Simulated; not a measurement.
# As: energies, forces and stress near the listed structure, part 2 of 2

A set of self-consistent runs on As under swapped elements, distortions that keep the symmetry, other functionals, to map its energy surface near the listed cell.

DFT PBE, scalar-relativistic, plane waves, PAW. Earlier steps stand in the parts before.

### Step 7. Substitution of an element, cell strained: As → Bi, first probe

Against the listed cell: Bi takes all sites of As, and lengths are scaled by 1.146 as a first guess of the size; strain xx, yy, zz, yz, xz, xy = +4.2, +4.2, +4.2, +0.0, +0.0, +0.0 %.

The input, input.yaml:

```yaml
crystal:
  lattice:
    - [3.2293853501, 0.0, 0.0]
    - [0.0, 3.2293853501, 0.0]
    - [0.0, 0.0, 3.2293853501]
  atoms:
    - { symbol: Bi, position: [0.5, 0.5, 0.5] }
basis:
  ecutwfc: 420
kpoints:
  mp_grid: { grid: [6, 6, 6] }
hamiltonian:
  xc: pbe
scf:
  occupations: { method: gaussian, width: 0.1 }
output:
  forces: true
  stress: true
  eigenvalues: true
```

Output, cut to the lines that bear on the results:

```text
Warning: RAYON_NUM_THREADS=1 ignored (pool sized by the plan → 1); use --threads N
[...]
Pseudopotentials: kind: paw
Pseudopotential: Bi, paw, valence charge 15, recommended cutoff 420 eV (normal), Bi.paw
Functional definition: PBE
[...]
Crystal: 1 atoms, lattice volume = 33.679 Å³
Basis set: ecut = 420 eV, 691 PW (Γ), exchange–correlation on 48×48×48 points (8 copies of the dense FFT grid, shifted against one another)
Bands: 12, of which v1, the nominal top of the filled ones, is band 8 counted from 1 (7 counted from 0)
Symmetry: 48 space group operations
Space group: Pm-3m (ITA 221), of the structure as read, at distance tolerance 3.2e-5 Å
k-points: 20 of 216
[...]
SCF iter   1: F=—  HF=-12396.557678 eV  |F-HF|=—  |Δ(HF+E_count)|=         —  Δρ=9.35e-4  dr2=4.46e-4  ethr=1.77e-3  ⟨swp⟩=5.6  Hψ=1386  notcnv=0
[...]
SCF iter   6: F=-12396.557095 eV  HF=-12396.557095 eV  |F-HF|=4.27e-8  |Δ(HF+E_count)|=   1.56e-7  Δρ=1.25e-5  dr2=4.07e-8  ethr=6.67e-10  ⟨swp⟩=7.0  Hψ=1111  notcnv=0
[...]
SCF converged after 6 iterations
Free energy (F): -12396.557095 eV
[...]
E sigma→0 (E₀):  -12396.556704 eV
Entropy (-TS):   -0.000781 eV (-0.781 meV/atom)
Fermi energy:    10.572107 eV
[...]
--- Forces (eV/Å), atoms counted from 1 ---
  atom   1  Bi     0.00000000    -0.00000000     0.00000000
[...]
--- Stress (GPa, compression-positive) ---
        2.447042       0.000000       0.000000
       -0.000000       2.447042       0.000000
        0.000000       0.000000       2.447042
  P = ⅓ Tr σ = 2.4470 GPa (24.470 kbar)
--- Band table (eV; the first three rows and the last of 20) ---
  k-point 0: bands = ["-12.5955", "-12.5955", "-12.2524", "-12.2524", "-12.2524", "-2.8517", "13.5797", "13.5797", "13.5797", "16.8287", "18.2498", "18.2499"]
[...]
```

It took 0.52 s on 1 thread of an x86-64 CPU, shared host; peak memory 0.33 GiB.

### Step 8. One element swapped, cell strained: As → Bi

input.yaml: that of step 7 with these lines changed.

```diff
@@ -10,3 +10,3 @@
 kpoints:
-  mp_grid: { grid: [6, 6, 6] }
+  mp_grid: { grid: [14, 14, 14] }
 hamiltonian:
```

Output, cut to the lines that bear on the results:

```text
Warning: RAYON_NUM_THREADS=1 ignored (pool sized by the plan → 1); use --threads N
[...]
[... 3 set-up lines as earlier in the session ...]
[...]
Crystal: 1 atoms, lattice volume = 33.679 Å³
Basis set: ecut = 420 eV, 691 PW (Γ), exchange–correlation on 48×48×48 points (8 copies of the dense FFT grid, shifted against one another)
Bands: 12, of which v1, the nominal top of the filled ones, is band 8 counted from 1 (7 counted from 0)
[... 2 set-up lines as earlier in the session ...]
k-points: 120 of 2744
[...]
SCF iter   1: F=—  HF=-12396.504478 eV  |F-HF|=—  |Δ(HF+E_count)|=         —  Δρ=5.98e-4  dr2=9.43e-5  ethr=1.77e-3  ⟨swp⟩=5.4  Hψ=8297  notcnv=0
[...]
SCF iter   6: F=-12396.503883 eV  HF=-12396.503883 eV  |F-HF|=8.26e-10  |Δ(HF+E_count)|=   8.15e-7  Δρ=1.48e-6  dr2=4.37e-10  ethr=6.67e-10  ⟨swp⟩=5.7  Hψ=7103  notcnv=0
[...]
SCF converged after 6 iterations
Free energy (F): -12396.503883 eV
[...]
E sigma→0 (E₀):  -12396.502393 eV
Entropy (-TS):   -0.002981 eV (-2.981 meV/atom)
Fermi energy:    10.288415 eV
[...]
--- Forces (eV/Å), atoms counted from 1 ---
  atom   1  Bi     0.00000000     0.00000000     0.00000000
[...]
--- Stress (GPa, compression-positive) ---
        2.212449      -0.000000       0.000000
       -0.000000       2.212449       0.000000
        0.000000       0.000000       2.212449
  P = ⅓ Tr σ = 2.2124 GPa (22.124 kbar)
--- Band table (eV; the first three rows and the last of 120) ---
  k-point 0: bands = ["-12.6333", "-12.6333", "-12.2882", "-12.2882", "-12.2882", "-2.8723", "13.5634", "13.5634", "13.5634", "16.8033", "18.2387", "18.2387"]
[...]
```

It took 1.7 s on 1 thread of an x86-64 CPU, shared host; peak memory 0.39 GiB.

### Step 9. Substitution of an element, cell strained: As → P, first probe

What differs from the listed cell: P takes all sites of As, and lengths are scaled by 0.939 as a first guess of the size; strain xx, yy, zz, yz, xz, xy = +2.0, +2.0, +2.0, +0.0, +0.0, +0.0 %.

The input, input.yaml:

```yaml
crystal:
  lattice:
    - [2.5904423741, 0.0, 0.0]
    - [0.0, 2.5904423741, 0.0]
    - [0.0, 0.0, 2.5904423741]
  atoms:
    - { symbol: P, position: [0.5, 0.5, 0.5] }
basis:
  ecutwfc: 420
kpoints:
  mp_grid: { grid: [8, 8, 8] }
hamiltonian:
  xc: pbe
scf:
  occupations: { method: gaussian, width: 0.1 }
output:
  forces: true
  stress: true
  eigenvalues: true
```

Output, cut to the lines that bear on the results:

```text
Warning: RAYON_NUM_THREADS=1 ignored (pool sized by the plan → 1); use --threads N
[...]
[... 1 set-up line as earlier in the session ...]
Pseudopotential: P, paw, valence charge 5, recommended cutoff 420 eV (normal), P.paw
[... 1 set-up line as earlier in the session ...]
[...]
Crystal: 1 atoms, lattice volume = 17.383 Å³
Basis set: ecut = 420 eV, 341 PW (Γ), exchange–correlation on 36×36×36 points (8 copies of the dense FFT grid, shifted against one another)
Bands: 7, of which v1, the nominal top of the filled ones, is band 3 counted from 1 (2 counted from 0)
[... 1 set-up line as earlier in the session ...]
Space group: Pm-3m (ITA 221), of the structure as read, at distance tolerance 2.6e-5 Å
k-points: 35 of 512
[...]
SCF iter   1: F=—  HF=-755.416149 eV  |F-HF|=—  |Δ(HF+E_count)|=         —  Δρ=1.18e-3  dr2=1.80e-4  ethr=1.77e-3  ⟨swp⟩=6.2  Hψ=2266  notcnv=0
[...]
SCF iter   6: F=-755.416289 eV  HF=-755.416289 eV  |F-HF|=3.30e-12  |Δ(HF+E_count)|=  2.67e-11  Δρ=1.87e-7  dr2=8.45e-12  ethr=2.58e-12  ⟨swp⟩=3.3  Hψ=1314  notcnv=0
[...]
SCF converged after 6 iterations
Free energy (F): -755.416289 eV
[...]
E sigma→0 (E₀):  -755.412949 eV
Entropy (-TS):   -0.006680 eV (-6.680 meV/atom)
Fermi energy:    8.310124 eV
[...]
--- Forces (eV/Å), atoms counted from 1 ---
  atom   1  P      0.00000000    -0.00000000     0.00000000
[...]
--- Stress (GPa, compression-positive) ---
      -12.660226      -0.000000       0.000000
       -0.000000     -12.660226       0.000000
        0.000000       0.000000     -12.660226
  P = ⅓ Tr σ = -12.6602 GPa (-126.602 kbar)
--- Band table (eV; the first three rows and the last of 35) ---
  k-point 0: bands = ["-6.3888", "12.5491", "12.5491", "12.5491", "15.3915", "15.3915", "20.7140"]
[...]
```

Run time: 0.37 s. Hardware: 1 thread of an x86-64 CPU, shared host; peak memory 0.3 GiB.

### Step 10. Substitution of an element, cell strained: As → P

input.yaml: that of step 9 with these lines changed.

```diff
@@ -10,3 +10,3 @@
 kpoints:
-  mp_grid: { grid: [8, 8, 8] }
+  mp_grid: { grid: [16, 16, 16] }
 hamiltonian:
```

Output, cut to the lines that bear on the results:

```text
Warning: RAYON_NUM_THREADS=1 ignored (pool sized by the plan → 1); use --threads N
[...]
[... 3 set-up lines as earlier in the session ...]
[...]
Crystal: 1 atoms, lattice volume = 17.383 Å³
Basis set: ecut = 420 eV, 341 PW (Γ), exchange–correlation on 36×36×36 points (8 copies of the dense FFT grid, shifted against one another)
Bands: 7, of which v1, the nominal top of the filled ones, is band 3 counted from 1 (2 counted from 0)
[... 2 set-up lines as earlier in the session ...]
k-points: 165 of 4096
[...]
SCF iter   1: F=—  HF=-755.454610 eV  |F-HF|=—  |Δ(HF+E_count)|=         —  Δρ=1.54e-3  dr2=4.56e-4  ethr=1.77e-3  ⟨swp⟩=6.0  Hψ=10708  notcnv=0
[...]
SCF iter   6: F=-755.454836 eV  HF=-755.454836 eV  |F-HF|=2.50e-12  |Δ(HF+E_count)|=  1.30e-11  Δρ=1.61e-7  dr2=5.26e-12  ethr=1.06e-12  ⟨swp⟩=3.1  Hψ=5959  notcnv=0
[...]
SCF converged after 6 iterations
Free energy (F): -755.454836 eV
[...]
E sigma→0 (E₀):  -755.453784 eV
Entropy (-TS):   -0.002105 eV (-2.105 meV/atom)
Fermi energy:    8.383528 eV
[...]
--- Forces (eV/Å), atoms counted from 1 ---
  atom   1  P      0.00000000    -0.00000000     0.00000000
[...]
--- Stress (GPa, compression-positive) ---
      -12.859316      -0.000000       0.000000
       -0.000000     -12.859316       0.000000
        0.000000       0.000000     -12.859316
  P = ⅓ Tr σ = -12.8593 GPa (-128.593 kbar)
--- Band table (eV; the first three rows and the last of 165) ---
  k-point 0: bands = ["-6.3812", "12.5575", "12.5575", "12.5575", "15.3979", "15.3979", "20.7298"]
[...]
```

Wall time 1.1 s (1 thread of an x86-64 CPU, shared host); peak memory 0.33 GiB.

### Step 11. Summary of results

This closing draws on all 2 parts.

```
step                                               case  energy (meV/atom)  pressure (GPa)  largest force (eV/Å)  gap on the mesh (eV)
   2                    a change within the space group               +0.0             0.1                  0.00                  0.00
   3                    a change within the space group              +40.1             8.3                  0.00                  0.00
   4                functional and cell changed: PBEsol                n/a            -8.1                  0.00                  0.00
   5                    a change within the space group              +37.0            -5.7                  0.00                  0.00
   6                functional and cell changed: PBEsol                n/a            -9.3                  0.00                  0.00
   8        one element swapped, cell strained: As → Bi                n/a             2.2                  0.00                  0.00
  10  substitution of an element, cell strained: As → P                n/a           -12.9                  0.00                  0.00
```

Energies are counted from step 2, with the smearing taken to zero. Other atoms or functionals have another zero of energy (n/a). A gap of 0.00 means none on the mesh at this level.

In words: The distorted cells of the listed formula and level show no gap on the mesh. Spin-orbit coupling is left out for Bi.
